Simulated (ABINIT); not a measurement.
# Sc2C (P-3m1) in ABINIT: reference runs

Reference runs on Sc2C: the cell as given and a disturbed copy.

Everything below comes from runs of ABINIT 10.8.3 (patched build). Logs are shortened: lines on timing, memory, paths and dates and some standing lists are left out, and cuts for length are marked. The log counts tension as positive stress, the text compression.

### Step 1. The crystal as given

It takes space group P-3m1 (No. 164, trigonal). Conventional cell: a = 3.333 Å, b = 3.333 Å, c = 5.650 Å, α = 90.00°, β = 90.00°, γ = 120.00°. Sc (site symmetry 3m) has 3 C at 2.28 Å as nearest neighbours. C (site symmetry -3m) has 6 Sc at 2.28 Å as nearest neighbours.

The cell comes from a database or a generator and needn't be the stable form of this composition.

### Step 2. Single point, PBE

Contents of run.abi:

```
# Pseudopotentials
pp_dirpath "./"
pseudos "Sc.GGA_PBE-JTH.xml, C.GGA_PBE-JTH.xml"

# Structure
acell 3.3328371529 3.3328371529 5.64986816 Angstrom
rprim
     1.0000000000     0.0000000000     0.0000000000
    -0.5000000000     0.8660254038     0.0000000000
     0.0000000000     0.0000000000     1.0000000000
ntypat 2
znucl 21 6
natom 3
typat 1 1 2
xcart
    -0.0000000003     3.6362382730     3.0154889425
     3.1490747188     1.8181191362     7.6612145202
     0.0000000000     0.0000000000     5.3383517313

# Plane-wave basis
ecut 19.0
pawecutdg 38.0

# k points
kptopt 1
ngkpt 9 9 5
nshiftk 1
shiftk 0.0 0.0 0.0

# Exchange and correlation
ixc 11

# Bands and occupations
nband 17
occopt 3
tsmear 0.05 eV

# SCF cycle
nstep 100
tolvrs 1.0e-9

# Output
iomode 3
prtwf 0
prtden 0
prteig 0
prtebands 0
```

Potentials or basis: JTH PAW PBE v2.0.

The run is started by

```console
abinit run.abi > log 2>&1
```

run.abo:

```text
.Version 10.8.3 of ABINIT
 Symmetries : space group P-3 m 1 (#164); Bravais hP (primitive hexag.)
================================================================================
 Values of the parameters that define the memory need of the present run
     intxc =       0    ionmov =       0      iscf =      17    lmnmax =      18
     lnmax =       6     mgfft =      45  mpssoang =       3    mqgrid =    3001
     natom =       3  nloc_mem =       2    nspden =       1   nspinor =       1
    nsppol =       1      nsym =      12    n1xccc =       1    ntypat =       2
    occopt =       3   xclevel =       2
       mpw =        1468          nfft =       32805          nkpt =          50
 PAW method is used; the additional fine FFT grid is defined by:
   mgfftf=        60    nfftf =     77760
================================================================================
================================================================================

--------------------------------------------------------------------------------
------------- Echo of variables that govern the present computation ------------
--------------------------------------------------------------------------------
 -outvars: echo values of preprocessed input variables --------
            acell      6.2981494412E+00  6.2981494412E+00  1.0676703470E+01 Bohr
              amu      4.49559100E+01  1.20110000E+01
             ecut      1.90000000E+01 Hartree
              ixc          11
         kptrlatt        9    0    0      0    9    0      0    0    5
          kptrlen      5.33835173E+01
            natom           3
            nband          17
            ngfft          27      27      45
          ngfftdg          36      36      60
             nkpt          50
            nstep         100
             nsym          12
           ntypat           2
           occopt           3
        pawecutdg      3.80000000E+01 Hartree
         pawxcdev           0
           prtden           0
        prtebands           0
           prteig           0
            prtwf           0
            rprim      1.0000000000E+00  0.0000000000E+00  0.0000000000E+00
                      -5.0000000000E-01  8.6602540380E-01  0.0000000000E+00
                       0.0000000000E+00  0.0000000000E+00  1.0000000000E+00
          spgroup         164
           tolvrs      1.00000000E-09
           tsmear      1.83746611E-03 Hartree
            typat      1  1  2
           useylm           1
           xangst     -4.8168139227E-16  1.9242144274E+00  1.5957280270E+00
                       1.6664185764E+00  9.6210721371E-01  4.0541401292E+00
                       0.0000000000E+00  0.0000000000E+00  2.8249340781E+00
            xcart     -9.1024591133E-16  3.6362382754E+00  3.0154889425E+00
                       3.1490747206E+00  1.8181191377E+00  7.6612145202E+00
                       0.0000000000E+00  0.0000000000E+00  5.3383517313E+00
             xred      3.3333333333E-01  6.6666666667E-01  2.8243632980E-01
                       6.6666666667E-01  3.3333333333E-01  7.1756366951E-01
                       0.0000000000E+00  0.0000000000E+00  4.9999999966E-01
            znucl       21.00000    6.00000

================================================================================

 chkinp: Checking input parameters for consistency.

================================================================================
== DATASET  1 ==================================================================

--- !DatasetInfo
iteration_state: {dtset: 1, }
dimensions: {natom: 3, nkpt: 50, mband: 17, nsppol: 1, nspinor: 1, nspden: 1, mpw: 1468, }
cutoff_energies: {ecut:  19.0, pawecutdg:  38.0, }
electrons: {nelect:   2.60000000E+01, charge:   0.00000000E+00, occopt:   3.00000000E+00, tsmear:   1.83746611E-03, }
meta: {optdriver: 0, ionmov: 0, optcell: 0, iscf: 17, paral_kgb: 0, }
...

 Exchange-correlation functional for the present dataset will be:
  GGA: Perdew-Burke-Ernzerhof functional - ixc=11
  J.P.Perdew, K.Burke, M.Ernzerhof, PRL 77, 3865 (1996)

 Real(R)+Recip(G) space primitive vectors, cartesian coordinates (Bohr,Bohr^-1):
 R(1)=  6.2981494  0.0000000  0.0000000  G(1)=  0.1587768  0.0916698  0.0000000
 R(2)= -3.1490747  5.4543574  0.0000000  G(2)=  0.0000000  0.1833397  0.0000000
 R(3)=  0.0000000  0.0000000 10.6767035  G(3)=  0.0000000  0.0000000  0.0936619
 Unit cell volume ucvol=  3.6676994E+02 bohr^3
 Angles (23,13,12)=  9.00000000E+01  9.00000000E+01  1.20000000E+02 degrees

[... 62 lines left out ...]
iteration_state: {dtset: 1, }
comment   : Summary of ground state results
lattice_vectors:
- [  6.2981494,   0.0000000,   0.0000000, ]
- [ -3.1490747,   5.4543574,   0.0000000, ]
- [  0.0000000,   0.0000000,  10.6767035, ]
lattice_lengths: [   6.29815,    6.29815,   10.67670, ]
lattice_angles: [ 90.000,  90.000, 120.000, ] # degrees, (23, 13, 12)
lattice_volume:   3.6676994E+02
convergence: {deltae:  5.826E-13, res2:  7.658E-11, residm:  9.245E-04, diffor: null, }
etotal    :  -9.98443966E+01
entropy   :   0.00000000E+00
fermie    :   2.45087822E-01
cartesian_stress_tensor: # hartree/bohr^3
- [  2.56963346E-05,   0.00000000E+00,   0.00000000E+00, ]
- [  0.00000000E+00,   2.56963344E-05,   0.00000000E+00, ]
- [  0.00000000E+00,   0.00000000E+00,  -2.77403843E-06, ]
pressure_GPa:  -4.7680E-01
xred      :
- [  3.3333E-01,   6.6667E-01,   2.8244E-01, Sc]
- [  6.6667E-01,   3.3333E-01,   7.1756E-01, Sc]
- [  0.0000E+00,   0.0000E+00,   5.0000E-01,  C]
cartesian_forces: # hartree/bohr
- [  1.42509862E-29,  -2.46834322E-29,   1.06580050E-03, ]
- [  5.70039448E-29,   0.00000000E+00,  -1.06580050E-03, ]
- [ -7.12549310E-29,   2.46834322E-29,  -0.00000000E+00, ]
force_length_stats: {min:   7.54091308E-29, max:   1.06580050E-03, mean:   7.10533669E-04, }
...

 Integrated electronic density in atomic spheres:
 ------------------------------------------------
 Atom  Sphere_radius  Integrated_density
    1        2.41051          9.21502576
    2        2.41051          9.21502576
    3        1.50737          2.37346122

================================================================================

 ----iterations are completed or convergence reached----

 Mean square residual over all n,k,spin=   36.498E-07; max=  92.454E-05
 reduced coordinates (array xred) for    3 atoms
       0.333333333333      0.666666666667      0.282436329805
       0.666666666667      0.333333333333      0.717563669513
       0.000000000000      0.000000000000      0.499999999659
 rms dE/dt=  5.3642E-03; max dE/dt=  1.1379E-02; dE/dt below (all hartree)
    1      -0.000000000000      0.000000000000     -0.011379235940
    2      -0.000000000000      0.000000000000      0.011379235940
    3       0.000000000000      0.000000000000      0.000000000000

 cartesian coordinates (angstrom) at end:
    1     -0.00000000000000     1.92421442742658     1.59572802699197
    2      1.66641857645000     0.96210721371329     4.05414012915217
    3      0.00000000000000     0.00000000000000     2.82493407807207

 cartesian forces (hartree/bohr) at end:
    1      0.00000000000000    -0.00000000000000     0.00106580050411
    2      0.00000000000000     0.00000000000000    -0.00106580050411
    3     -0.00000000000000     0.00000000000000    -0.00000000000000
 frms,max,avg= 5.0242318E-04 1.0658005E-03   0.000E+00  0.000E+00  0.000E+00 h/b

 cartesian forces (eV/Angstrom) at end:
    1      0.00000000000000    -0.00000000000000     0.05480566547584
    2      0.00000000000000     0.00000000000000    -0.05480566547584
    3     -0.00000000000000     0.00000000000000    -0.00000000000000
 frms,max,avg= 2.5835638E-02 5.4805665E-02   0.000E+00  0.000E+00  0.000E+00 e/A
 length scales=  6.298149441231  6.298149441231 10.676703469887 bohr
              =  3.332837152900  3.332837152900  5.649868160000 angstroms
 Fermi (or HOMO) energy (hartree) =   0.24509   Average Vxc (hartree)=  -0.36281
 Eigenvalues (hartree) for nkpt=  50  k points:
 kpt#   1, nband= 17, wtk=  0.00247, kpt=  0.0000  0.0000  0.0000 (reduced coord)
  -1.55989   -1.55767   -0.78217   -0.76980   -0.76980   -0.76819   -0.76801   -0.76801
  -0.12379    0.10904    0.16432    0.19485    0.19485    0.31124    0.31498    0.31498
   0.34185
      occupation numbers for kpt#   1
   2.00000    2.00000    2.00000    2.00000    2.00000    2.00000    2.00000    2.00000
   2.00000    2.00000    2.00000    2.00000    2.00000    0.00000    0.00000    0.00000
   0.00000
 prteigrs : prtvol=0 or 1, do not print more k-points.

--- !EnergyTerms
iteration_state     : {dtset: 1, }
comment             : Components of total free energy in Hartree
kinetic             :  1.64143981423177E+01
hartree             :  2.65765180910046E+01
xc                  : -8.58972053564900E+00
Ewald energy        : -6.64801545626470E+01
psp_core            :  2.53395127527370E+00
local_psp           : -8.72887958062670E+01
PAW spherical_terms :  1.69902921937428E+01
internal            : -9.98435112022242E+01
'-kT*entropy'       : -8.83613472548035E-04
total_energy        : -9.98443948156968E+01
total_energy_eV     : -2.71690439182615E+03
...

--- !EnergyTermsDC
iteration_state     : {dtset: 1, }
comment             : '"Double-counting" decomposition of free energy'
band_energy         : -1.43079145282347E+01
Ewald energy        : -6.64801545626470E+01
psp_core            :  2.53395127527370E+00
xc_dc               : -2.49526803667412E+01
PAW spherical_terms :  3.36328517105866E+00
internal            : -9.98435130112906E+01
'-kT*entropy'       : -8.83613472548035E-04
total_energy_dc     : -9.98443966247631E+01
total_energy_dc_eV  : -2.71690444105335E+03
...

--- !EnergyTermsWithPAWCore
iteration_state     : {dtset: 1, }
comment             : 'Components of total free energy, including PAW core contributions'
Total energy        : -1.56659925621072E+03
Total energy DC     : -1.56659925801979E+03
Total energy (eV)   : -4.26293374534165E+04
Total energy DC (eV): -4.26293375026437E+04
...

 Cartesian components of stress tensor (hartree/bohr^3)
  sigma(1 1)=  2.56963346E-05  sigma(3 2)=  0.00000000E+00
  sigma(2 2)=  2.56963344E-05  sigma(3 1)=  0.00000000E+00
  sigma(3 3)= -2.77403843E-06  sigma(2 1)=  0.00000000E+00

-Cartesian components of stress tensor (GPa)         [Pressure= -4.7680E-01 GPa]
- sigma(1 1)=  7.56012266E-01  sigma(3 2)=  0.00000000E+00
- sigma(2 2)=  7.56012259E-01  sigma(3 1)=  0.00000000E+00
- sigma(3 3)= -8.16150284E-02  sigma(2 1)=  0.00000000E+00

== END DATASET(S) ==============================================================
================================================================================

 -outvars: echo values of variables after computation  --------
            acell      6.2981494412E+00  6.2981494412E+00  1.0676703470E+01 Bohr
           etotal     -9.9844396625E+01
            fcart      1.4250986200E-29 -2.4683432156E-29  1.0658005041E-03
                       5.7003944800E-29  0.0000000000E+00 -1.0658005041E-03
                      -7.1254930999E-29  2.4683432156E-29 -0.0000000000E+00
            rprim      1.0000000000E+00  0.0000000000E+00  0.0000000000E+00
                      -5.0000000000E-01  8.6602540380E-01  0.0000000000E+00
                       0.0000000000E+00  0.0000000000E+00  1.0000000000E+00
           strten      2.5696334640E-05  2.5696334390E-05 -2.7740384325E-06
                       0.0000000000E+00  0.0000000000E+00  0.0000000000E+00
           xangst     -4.8168139227E-16  1.9242144274E+00  1.5957280270E+00
                       1.6664185764E+00  9.6210721371E-01  4.0541401292E+00
                       0.0000000000E+00  0.0000000000E+00  2.8249340781E+00
             xred      3.3333333333E-01  6.6666666667E-01  2.8243632980E-01
                       6.6666666667E-01  3.3333333333E-01  7.1756366951E-01
                       0.0000000000E+00  0.0000000000E+00  4.9999999966E-01
 Calculation completed.
```

Wall time 68 s (1 thread of Intel Xeon at 2.70GHz, shared host); peak memory 0.14 GiB.

Results:

| Quantity | Value |
| --- | --- |
| Free energy | -2716.9044 eV |
| Pressure | -0.5 GPa |
| Largest force | 0.055 eV/Å |
| Band gap on the k mesh | none (metal or under the smearing width) |
| Valence electrons inside the program's atomic spheres | Sc 9.21; C 2.37 |

Forces in eV/Å, atoms in the order of the input:
```
Sc   0.000  0.000  0.055
Sc   0.000  0.000 -0.055
C    0.000  0.000  0.000
```

Stress tensor (GPa, compression positive):
```
-0.76  0.00  0.00
 0.00 -0.76  0.00
 0.00  0.00  0.08
```


(Part 1 of 2 ends here.)
